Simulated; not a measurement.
# K: a closer look at a trial structure, part 3 of 3

The task, for K: compute bands, density of states and charges, tighten the relaxation, compute its phonons and see how the gap depends on the functional.

DFT PBE, scalar-relativistic, plane waves, PAW.

**10. Summary of results**

The summary covers parts 1 to 3.

```
                          quantity                   value
                               gap            none (metal)
         states at the Fermi level    0.78 per eV per cell
                     Bader charges               K +0.00 e
   highest frequency on the q mesh                 67 cm⁻¹
                 zero-point energy            9.3 meV/atom
                S and C_V at 300 K  7.47 and 2.98 k_B/atom
                      gap (r2SCAN)            none (metal)
states at the Fermi level (r2SCAN)    0.73 per eV per cell
                         gap (LDA)            none (metal)
   states at the Fermi level (LDA)    0.78 per eV per cell
               Bader charges (LDA)               K +0.00 e
```

In words: There is no gap at this level. Of the projected weight within 0.25 eV of the Fermi level, the largest part is K 4s (100 %). The projections leave out shells that the potentials don't hold, such as empty d states. No mode on the 3×3×3 mesh is imaginary. At 300 K the heat capacity has reached 99 % of the Dulong–Petit value, so most modes are already excited. All levels find a metal. r2SCAN cost 2.3 times the CPU time of PBE on a shared host. For a metal these values are sensitive to the k mesh.

Time and hardware: 9 of the runs behind this took 11 s to 28 min of wall time each (median 38 s), on one thread of Arm Neoverse N1. Among them: LDA single point, 37 s; PBE single point, 38 s; PBE cell relaxation (2 runs), 51 to 52 s each; r2SCAN single point, 87 s; PBE phonon run, 28 min. This isn't a like-for-like benchmark. The machines were shared with other jobs. The program was a development build.
